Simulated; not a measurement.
# CH₅AlO₃: single points with varied inputs

Aim: run CH₅AlO₃ under a spread of inputs, and see what each costs and gives.

Computed with an electronic-structure code, Gaussian basis. Level: the settings change from run to run.

### 1 The relaxed structure

The structure was relaxed beforehand with PBE0-D4 in a triple-zeta def2 set.

SMILES `C[O][Al]([OH])[OH]`, 10 atoms, charge 0, spin multiplicity 1.

Atoms are counted from 1 here; the program's logs count them from 0.

Bond lengths: C1–O2 1.399 Å, C1–H6 1.096 Å, C1–H7 1.095 Å, C1–H8 1.095 Å, O2–Al3 1.678 Å, Al3–O4 1.689 Å, Al3–O5 1.689 Å, O4–H9 0.955 Å, O5–H10 0.955 Å. Angles: O2–C1–H6 112.5°, O2–C1–H7 110.0°, O2–C1–H8 110.0°, H6–C1–H7 108.1°, H6–C1–H8 108.1°, H7–C1–H8 107.9°, C1–O2–Al3 134.3°, O2–Al3–O4 120.5°, O2–Al3–O5 119.4°, O4–Al3–O5 120.1°, Al3–O4–H9 122.3°, Al3–O5–H10 122.5°.

### 2 wB97/def2-TZVPP

Contents of in.yaml:

```yaml
crystal:
  periodic: [false, false, false]
  atoms:
    - {symbol: C, position_ang: [-0.667024, 1.034627, 1.346314]}
    - {symbol: O, position_ang: [-0.411970, -0.190950, 0.721105]}
    - {symbol: Al, position_ang: [0.352916, -0.643785, -0.701816]}
    - {symbol: O, position_ang: [0.467466, -2.273109, -1.132689]}
    - {symbol: O, position_ang: [1.010479, 0.545298, -1.704944]}
    - {symbol: H, position_ang: [-0.278326, 1.885912, 0.775795]}
    - {symbol: H, position_ang: [-0.206922, 1.051622, 2.339910]}
    - {symbol: H, position_ang: [-1.745860, 1.173435, 1.473098]}
    - {symbol: H, position_ang: [0.107069, -2.971642, -0.589416]}
    - {symbol: H, position_ang: [1.455175, 0.337492, -2.524558]}
basis:
  gaussian: {orbitals: def2-TZVPP}
hamiltonian: {xc: {name: wB97}}
```

Run with:

```sh
$ dft run in.yaml --threads 4 --pin off --events-out ev --progress --plain --max-ram 10444MiB
```

The log of the run:

```text
Functional definition: wB97
  name "wB97"
  cite "Chai & Head-Gordon, J. Chem. Phys. 128, 084106 (2008) doi:10.1063/1.2834918"
  cite "Becke, J. Chem. Phys. 107, 8554 (1997) doi:10.1063/1.475007"
  parameter omega = 0.4/bohr
  parameter cx1 = 1.13116
  parameter cx2 = -2.74915
  parameter cx3 = 12.0900
  parameter cx4 = -5.71642
  parameter css1 = -2.55352
  parameter css2 = 11.8926
  parameter css3 = -26.9452
  parameter css4 = 17.0927
  parameter cos1 = 3.99051
  parameter cos2 = -17.0066
  parameter cos3 = 1.07292
  parameter cos4 = 8.88211
  # The coefficients of nought are those of the uniform gas.
  exchange = spin_sum(e_x_unif_sr(omega)*poly(b97_u_x, 1, cx1, cx2, cx3, cx4)) + exact_x_lr(omega)
  correlation = spin_sum(e_c_pw_same_spin*poly(b97_u_same, 1, css1, css2, css3, css4))
      + integral(e_c_pw_opposite_spin*poly(b97_u_opposite, 1, cos1, cos2, cos3, cos4))
1197 factors; their error is unknown
397 factors; integrals over basis functions are off by at most 2.2e-5 eV
mean field evaluation 1: about -13852.7286 eV, gradient 8.0e1 eV
mean field evaluation 2: about -13851.5604 eV, gradient 8.7e1 eV
mean field evaluation 4: about -13863.0806 eV, gradient 1.5e0 eV
mean field evaluation 8: about -13863.0849 eV, gradient 5.7e-2 eV
mean field evaluation 16: about -13863.0668 eV, gradient 2.0e-4 eV
mean field -13863.06684437 eV, -509.4583098063 hartree, gradient 2.9e-5 eV, S^2 0.000000; 0 other end points of the search recorded, 0 dependent functions left out
reference -13863.06683239 eV, -509.4583093662 hartree; 24, 24 occupied and 212, 212 virtual orbitals, 1197 factors
Total energy: -13863.06683239 eV, -509.4583093662 hartree
```

It took 4.7 s on 4 threads of Arm Neoverse V1, shared host; peak memory 0.43 GiB.

### 3 B2PLYP/def2-SVP

Options: density fitting with cc-pVTZ-jkfit.

in.yaml: that of step 2 with these lines changed.

```diff
@@ -14,3 +14,3 @@
 basis:
-  gaussian: {orbitals: def2-TZVPP}
-hamiltonian: {xc: {name: wB97}}
+  gaussian: {orbitals: def2-SVP, fitting: {mean_field: cc-pVTZ-jkfit}}
+hamiltonian: {xc: {name: B2PLYP}}
```

Same command.

The log of the run, shortened:

```text
Functional definition: B2PLYP
  name "B2PLYP"
  cite "Grimme, J. Chem. Phys. 124, 034108 (2006) doi:10.1063/1.2148954"
  cite "Becke, Phys. Rev. A 38, 3098 (1988) doi:10.1103/PhysRevA.38.3098"
  cite "Lee, Yang & Parr, Phys. Rev. B 37, 785 (1988) doi:10.1103/PhysRevB.37.785"
[...]
587 factors; integrals over basis functions are off by at most 1.2e-1 eV
[...]
mean field -13836.34832619 eV, -508.4764223738 hartree, gradient 2.3e-6 eV, S^2 0.000000; 0 other end points of the search recorded, 0 dependent functions left out
9 core orbitals not correlated: weight in the atoms' cores, before any rotation towards them, 1.000 or more for the frozen orbitals, at most 0.000 for the correlated occupied ones
reference -13836.34848064 eV, -508.4764280497 hartree; 15, 15 occupied and 75, 75 virtual orbitals, 587 factors
second order -25.04591156 eV of doubles, -0.00000000 eV of singles
Total energy: -13843.11087676 eV, -508.7249415234 hartree
```

Run time: 1.1 s. Hardware: 4 threads of Arm Neoverse V1, shared host.

### 4 RPBE/def2-TZVP

Set apart from the defaults: D4 dispersion, high accuracy.

in.yaml: that of step 3 with these lines changed.

```diff
@@ -14,3 +14,5 @@
 basis:
-  gaussian: {orbitals: def2-SVP, fitting: {mean_field: cc-pVTZ-jkfit}}
-hamiltonian: {xc: {name: B2PLYP}}
+  gaussian: {orbitals: def2-TZVP}
+hamiltonian: {xc: {name: RPBE}, dispersion: d4}
+accuracy: high
+output: {forces: true}
```

Launched as before.

The log of the run, shortened:

```text
Functional definition: RPBE
  name "RPBE"
  cite "Hammer, Hansen & Nørskov, Phys. Rev. B 59, 7413 (1999) doi:10.1103/PhysRevB.59.7413"
  cite "Perdew, Burke & Ernzerhof, Phys. Rev. Lett. 77, 3865 (1996) doi:10.1103/PhysRevLett.77.3865"
[...]
3449 factors; integrals over basis functions are off by at most 3.1e-8 eV
[...]
mean field -13862.99970336 eV, -509.4558424197 hartree, gradient 4.9e-8 eV, S^2 0.000000; 0 other end points of the search recorded, 0 dependent functions left out
[...]
reference -13862.99970786 eV, -509.4558425851 hartree; 24, 24 occupied and 167, 167 virtual orbitals, 3449 factors
Total energy: -13863.58224710 eV, -509.4772505075 hartree
Atom 0 at    -0.667024     1.034627     1.346314 Å, force    -0.068897     0.355451     0.170524 eV/Å
Atom 1 at    -0.411970    -0.190950     0.721105 Å, force    -0.156387    -0.478015     0.211987 eV/Å
Atom 2 at     0.352916    -0.643785    -0.701816 Å, force     0.006321    -0.039345    -0.016718 eV/Å
Atom 3 at     0.467466    -2.273109    -1.132689 Å, force     0.260360    -0.235496    -0.495845 eV/Å
Atom 4 at     1.010479     0.545298    -1.704944 Å, force    -0.006244     0.597065     0.094411 eV/Å
Atom 5 at    -0.278326     1.885912     0.775795 Å, force     0.092541     0.249970    -0.128981 eV/Å
Atom 6 at    -0.206922     1.051622     2.339910 Å, force     0.119753     0.028096     0.281958 eV/Å
Atom 7 at    -1.745860     1.173435     1.473098 Å, force    -0.297669     0.061558     0.047123 eV/Å
Atom 8 at     0.107069    -2.971642    -0.589416 Å, force    -0.213654    -0.417495     0.321604 eV/Å
Atom 9 at     1.455175     0.337492    -2.524558 Å, force     0.263876    -0.121789    -0.486066 eV/Å
Dipole moment:    -0.021877    -0.060752     0.030524 e Å
```

It took 9.5 s on 4 threads of Arm Neoverse V1, shared host; peak memory 0.82 GiB.

Largest force 0.608 eV/Å, dipole 0.34 D.

### 5 PBE-QIDH/6-31++G**

Options: charge +1, multiplicity 2.

in.yaml: that of step 4 with these lines changed.

```diff
@@ -14,5 +14,5 @@
 basis:
-  gaussian: {orbitals: def2-TZVP}
-hamiltonian: {xc: {name: RPBE}, dispersion: d4}
-accuracy: high
-output: {forces: true}
+  gaussian: {orbitals: "6-31++G**"}
+total_charge: 1
+magnetization: {spin_polarized: true, initial_magnetization: 1}
+hamiltonian: {xc: {name: PBE-QIDH}}
```

Launched as before.

The log of the run, shortened:

```text
Functional definition: PBE-QIDH
  name "PBE-QIDH"
  cite "Brémond, Sancho-García, Pérez-Jiménez & Adamo, J. Chem. Phys. 141, 031101 (2014) doi:10.1063/1.4890314"
  cite "Perdew, Burke & Ernzerhof, Phys. Rev. Lett. 77, 3865 (1996) doi:10.1103/PhysRevLett.77.3865"
[...]
1132 factors; integrals over basis functions are off by at most 1.1e-3 eV
[...]
mean field -13826.33262418 eV, -508.1083521139 hartree, gradient 5.2e-6 eV, S^2 0.758494; 4 other end points of the search recorded, 0 dependent functions left out
9 core orbitals not correlated: weight in the atoms' cores, before any rotation towards them, 1.000 or more for the frozen orbitals, at most 0.000 for the correlated occupied ones
reference -13826.33265532 eV, -508.1083532582 hartree; 15, 14 occupied and 105, 106 virtual orbitals, 1132 factors
second order -22.18464249 eV of doubles, -0.00000000 eV of singles
Total energy: -13833.72753615 eV, -508.3801101163 hartree
```

Run time: 8.5 s. Hardware: 4 threads of Arm Neoverse V1, shared host; peak memory 0.53 GiB.

⟨S²⟩ 0.758.

### 6 B3LYP5/def2-SVPD

Set apart from the defaults: multiplicity 3.

in.yaml: that of step 5 with these lines changed.

```diff
@@ -14,5 +14,4 @@
 basis:
-  gaussian: {orbitals: "6-31++G**"}
-total_charge: 1
-magnetization: {spin_polarized: true, initial_magnetization: 1}
-hamiltonian: {xc: {name: PBE-QIDH}}
+  gaussian: {orbitals: def2-SVPD}
+magnetization: {spin_polarized: true, initial_magnetization: 2}
+hamiltonian: {xc: {name: B3LYP5}}
```

Launched as before.

The log of the run, shortened:

```text
Functional definition: B3LYP5
  name "B3LYP5"
  cite "Stephens, Devlin, Chabalowski & Frisch, J. Phys. Chem. 98, 11623 (1994) doi:10.1021/j100096a001"
  cite "Becke, Phys. Rev. A 38, 3098 (1988) doi:10.1103/PhysRevA.38.3098"
  cite "Lee, Yang & Parr, Phys. Rev. B 37, 785 (1988) doi:10.1103/PhysRevB.37.785"
  cite "Vosko, Wilk & Nusair, Can. J. Phys. 58, 1200 (1980) doi:10.1139/p80-159"
[...]
1282 factors; their error is unknown
[...]
mean field -13843.52008091 eV, -508.7399794986 hartree, gradient 1.6e-5 eV, S^2 2.005089; 7 other end points of the search recorded, 0 dependent functions left out
reference -13843.52036332 eV, -508.7399898769 hartree; 25, 23 occupied and 128, 130 virtual orbitals, 1282 factors
Total energy: -13843.52036332 eV, -508.7399898769 hartree
```

Wall time 9.5 s (4 threads of Arm Neoverse V1, shared host); peak memory 0.47 GiB.

⟨S²⟩ 2.005.

### 7 PBE0/def2-TZVP

Set apart from the defaults: charge -1, multiplicity 2, a grid of angular degree 47, D3(BJ) dispersion, the search for lower states set to light.

in.yaml: that of step 6 with these lines changed.

```diff
@@ -14,4 +14,7 @@
 basis:
-  gaussian: {orbitals: def2-SVPD}
-magnetization: {spin_polarized: true, initial_magnetization: 2}
-hamiltonian: {xc: {name: B3LYP5}}
+  gaussian: {orbitals: def2-TZVP, final_grid: {core_spheres: 20, valence_spheres: 16, degree: 47}}
+total_charge: -1
+magnetization: {spin_polarized: true, initial_magnetization: 1}
+hamiltonian: {xc: {name: PBE0}, dispersion: d3bj}
+scf: {lower_state_search: light}
+output: {forces: true}
```

The command is unchanged.

The log of the run, shortened:

```text
Functional definition: PBE0
  name "PBE0"
  cite "Adamo & Barone, J. Chem. Phys. 110, 6158 (1999) doi:10.1063/1.478522"
  cite "Perdew, Burke & Ernzerhof, Phys. Rev. Lett. 77, 3865 (1996) doi:10.1103/PhysRevLett.77.3865"
  parent pbe
[...]
1132 factors; their error is unknown
[...]
mean field -13852.01398948 eV, -509.0521248812 hartree, gradient 2.1e-5 eV, S^2 0.753000; 2 other end points of the search recorded, 0 dependent functions left out
[...]
reference -13852.01402701 eV, -509.0521262603 hartree; 25, 24 occupied and 166, 167 virtual orbitals, 1132 factors
Total energy: -13852.14542661 eV, -509.0569551065 hartree
Atom 0 at    -0.667024     1.034627     1.346314 Å, force     0.136510    -0.619072    -0.331083 eV/Å
Atom 1 at    -0.411970    -0.190950     0.721105 Å, force    -0.754381     0.743532     1.446020 eV/Å
Atom 2 at     0.352916    -0.643785    -0.701816 Å, force     0.181816    -0.257813    -0.359413 eV/Å
Atom 3 at     0.467466    -2.273109    -1.132689 Å, force     0.306156    -0.888773    -0.668206 eV/Å
Atom 4 at     1.010479     0.545298    -1.704944 Å, force     0.240634     1.234201    -0.255547 eV/Å
Atom 5 at    -0.278326     1.885912     0.775795 Å, force     0.033889     0.112567    -0.044085 eV/Å
Atom 6 at    -0.206922     1.051622     2.339910 Å, force     0.073402     0.069071     0.149050 eV/Å
Atom 7 at    -1.745860     1.173435     1.473098 Å, force    -0.155976     0.087564     0.020068 eV/Å
Atom 8 at     0.107069    -2.971642    -0.589416 Å, force    -0.217689    -0.231855     0.354663 eV/Å
Atom 9 at     1.455175     0.337492    -2.524558 Å, force     0.155638    -0.249423    -0.311468 eV/Å
Dipole moment:    -0.193374     0.280701     0.383213 e Å
```

Wall time 7 s (4 threads of Arm Neoverse V1, shared host); peak memory 0.58 GiB.

Largest force 1.792 eV/Å, ⟨S²⟩ 0.753.

### 8 BLYP/6-31G

Options: charge +1, multiplicity 2, restricted open-shell orbitals, D4 dispersion.

in.yaml: that of step 7 with these lines changed.

```diff
@@ -14,7 +14,5 @@
 basis:
-  gaussian: {orbitals: def2-TZVP, final_grid: {core_spheres: 20, valence_spheres: 16, degree: 47}}
-total_charge: -1
-magnetization: {spin_polarized: true, initial_magnetization: 1}
-hamiltonian: {xc: {name: PBE0}, dispersion: d3bj}
-scf: {lower_state_search: light}
-output: {forces: true}
+  gaussian: {orbitals: 6-31G}
+total_charge: 1
+magnetization: {spin_polarized: false, initial_magnetization: 1}
+hamiltonian: {xc: {name: BLYP}, dispersion: d4}
```

Launched as before.

The log of the run, shortened:

```text
Functional definition: BLYP
  name "BLYP"
  cite "Becke, Phys. Rev. A 38, 3098 (1988) doi:10.1103/PhysRevA.38.3098"
  cite "Lee, Yang & Parr, Phys. Rev. B 37, 785 (1988) doi:10.1103/PhysRevB.37.785"
[...]
653 factors; integrals over basis functions are off by at most 2.7e-4 eV
[...]
mean field -13845.69743202 eV, -508.8199956759 hartree, gradient 2.2e-5 eV, S^2 0.750000; 10 other end points of the search recorded, 0 dependent functions left out
reference -13845.69776601 eV, -508.8200079498 hartree; 24, 23 occupied and 35, 36 virtual orbitals, 653 factors
Total energy: -13846.00875213 eV, -508.8314364791 hartree
```

It took 6 s on 4 threads of Arm Neoverse V1, shared host.

### 9 PBE-QIDH/cc-pVTZ-DK

Set apart from the defaults: a point charge of 2.00 e beside it, relativity set to none.

in.yaml: that of step 8 with these lines changed.

```diff
@@ -14,5 +14,4 @@
 basis:
-  gaussian: {orbitals: 6-31G}
-total_charge: 1
-magnetization: {spin_polarized: false, initial_magnetization: 1}
-hamiltonian: {xc: {name: BLYP}, dispersion: d4}
+  gaussian: {orbitals: cc-pVTZ-DK, point_charges: [{charge: 2.00, position_ang: [4.289, -0.837, -0.305]}]}
+hamiltonian: {xc: {name: PBE-QIDH}, pseudopotentials: {relativity: none}}
+output: {forces: true}
```

Launched as before.

The log of the run, shortened:

```text
Functional definition: PBE-QIDH
  name "PBE-QIDH"
  cite "Brémond, Sancho-García, Pérez-Jiménez & Adamo, J. Chem. Phys. 141, 031101 (2014) doi:10.1063/1.4890314"
  cite "Perdew, Burke & Ernzerhof, Phys. Rev. Lett. 77, 3865 (1996) doi:10.1103/PhysRevLett.77.3865"
[...]
1320 factors; integrals over basis functions are off by at most 1.1e-3 eV
[...]
mean field -13837.46774633 eV, -508.5175603049 hartree, gradient 5.4e-6 eV, S^2 0.000000; 0 other end points of the search recorded, 0 dependent functions left out
9 core orbitals not correlated: weight in the atoms' cores, before any rotation towards them, 1.000 or more for the frozen orbitals, at most 0.000 for the correlated occupied ones
reference -13837.46776115 eV, -508.5175608498 hartree; 15, 15 occupied and 200, 200 virtual orbitals, 1320 factors
second order -29.79508952 eV of doubles, -0.00000000 eV of singles
[...]
WARN: the results are in doubt because the basis set is contracted for relativity, which is off
[...]
Atom 0 at    -0.667024     1.034627     1.346314 Å, force    -0.192970     0.652977     0.423147 eV/Å
Atom 1 at    -0.411970    -0.190950     0.721105 Å, force     0.763196    -0.337773    -0.388239 eV/Å
Atom 2 at     0.352916    -0.643785    -0.701816 Å, force    -2.137851    -0.081061     0.382956 eV/Å
Atom 3 at     0.467466    -2.273109    -1.132689 Å, force     0.977179     0.066258     0.198072 eV/Å
Atom 4 at     1.010479     0.545298    -1.704944 Å, force     1.683177    -0.230360     0.070208 eV/Å
Atom 5 at    -0.278326     1.885912     0.775795 Å, force    -0.117733    -0.189917     0.075763 eV/Å
Atom 6 at    -0.206922     1.051622     2.339910 Å, force    -0.157765    -0.045867    -0.221890 eV/Å
Atom 7 at    -1.745860     1.173435     1.473098 Å, force     0.320998    -0.105408    -0.064541 eV/Å
Atom 8 at     0.107069    -2.971642    -0.589416 Å, force    -0.083571     0.024525    -0.115362 eV/Å
Atom 9 at     1.455175     0.337492    -2.524558 Å, force    -0.532535     0.196935    -0.219720 eV/Å
Dipole moment:    -0.628736     0.060985     0.016387 e Å
In doubt: the basis set is contracted for relativity, which is off
```

Run time: 12 s. Hardware: 4 threads of Arm Neoverse V1, shared host; peak memory 0.7 GiB.

Largest force 2.173 eV/Å, dipole 3.04 D. The log holds a warning on this run.

### 10 B97/def2-SVPD

This run has charge +1, multiplicity 2, restricted open-shell orbitals, high accuracy.

in.yaml: that of step 9 with these lines changed.

```diff
@@ -14,4 +14,7 @@
 basis:
-  gaussian: {orbitals: cc-pVTZ-DK, point_charges: [{charge: 2.00, position_ang: [4.289, -0.837, -0.305]}]}
-hamiltonian: {xc: {name: PBE-QIDH}, pseudopotentials: {relativity: none}}
+  gaussian: {orbitals: def2-SVPD}
+total_charge: 1
+magnetization: {spin_polarized: false, initial_magnetization: 1}
+hamiltonian: {xc: {name: B97}}
+accuracy: high
 output: {forces: true}
```

Launched as before.

The log of the run, shortened:

```text
Functional definition: B97
  name "B97"
  cite "Becke, J. Chem. Phys. 107, 8554 (1997) doi:10.1063/1.475007"
[...]
      + integral(e_c_pw_opposite_spin*poly(b97_u_opposite, cos0, cos1, cos2))
3005 factors; integrals over basis functions are off by at most 3.5e-9 eV
[...]
mean field -13839.99026368 eV, -508.6102611081 hartree, gradient 2.5e-8 eV, S^2 0.750000; 10 other end points of the search recorded, 0 dependent functions left out
[...]
reference -13839.99026684 eV, -508.6102612242 hartree; 24, 23 occupied and 129, 130 virtual orbitals, 3005 factors
Total energy: -13839.99026684 eV, -508.6102612242 hartree
Atom 0 at    -0.667024     1.034627     1.346314 Å, force     0.858334    -0.018666    -1.524066 eV/Å
Atom 1 at    -0.411970    -0.190950     0.721105 Å, force    -1.435063     1.617253     2.777121 eV/Å
Atom 2 at     0.352916    -0.643785    -0.701816 Å, force     1.400955    -0.811883    -2.604200 eV/Å
Atom 3 at     0.467466    -2.273109    -1.132689 Å, force    -0.105126    -0.045141     0.180973 eV/Å
Atom 4 at     1.010479     0.545298    -1.704944 Å, force    -0.251453     0.465232     0.512217 eV/Å
Atom 5 at    -0.278326     1.885912     0.775795 Å, force     0.129877     0.037991    -0.226291 eV/Å
Atom 6 at    -0.206922     1.051622     2.339910 Å, force    -0.041091    -0.356296     0.839315 eV/Å
Atom 7 at    -1.745860     1.173435     1.473098 Å, force    -0.736606    -0.300728     0.447659 eV/Å
Atom 8 at     0.107069    -2.971642    -0.589416 Å, force    -0.115158    -0.667384     0.111412 eV/Å
Atom 9 at     1.455175     0.337492    -2.524558 Å, force     0.295331     0.079622    -0.514140 eV/Å
Dipole moment:    -0.325416     0.255936     0.614288 e Å
```

Wall time 89 s (4 threads of Arm Neoverse V1, shared host); peak memory 1.4 GiB.

Largest force 3.520 eV/Å.

### 11 All runs side by side

```
              level  charge  multiplicity               geometry  functions  energy (eV)   time
    wB97/def2-TZVPP       0             1                relaxed        236   -13863.067  4.7 s
    B2PLYP/def2-SVP       0             1                relaxed         99   -13843.111  1.1 s
     RPBE/def2-TZVP       0             1                relaxed        191   -13863.582  9.5 s
 PBE-QIDH/6-31++G**       1             2                relaxed        129   -13833.728  8.5 s
   B3LYP5/def2-SVPD       0             3                relaxed        153   -13843.520  9.5 s
     PBE0/def2-TZVP      -1             2                relaxed        191   -13852.145    7 s
         BLYP/6-31G       1             2                relaxed         59   -13846.009    6 s
PBE-QIDH/cc-pVTZ-DK       0             1  relaxed, point charge        224   -13847.399   12 s
      B97/def2-SVPD       1             2                relaxed        153   -13839.990   89 s
```

### 12 Results

| quantity | value |
| --- | --- |
| runs | 9 |
| quickest | B2PLYP/def2-SVP, 1.1 s |
| slowest | B97/def2-SVPD, 89 s |
| spread of total energies, same state and geometry | 20.5 eV |

In words: Run time spans a factor of 81, from B2PLYP/def2-SVP to B97/def2-SVPD. The jobs differ in tasks and options as well as level. The totals spread over 20 eV; they can't be compared across methods or bases. At the PBE0-D4/def2-TZVP geometry and in the same state, runs without warnings or point charges leave forces up to 0.61 eV/Å (RPBE/def2-TZVP).
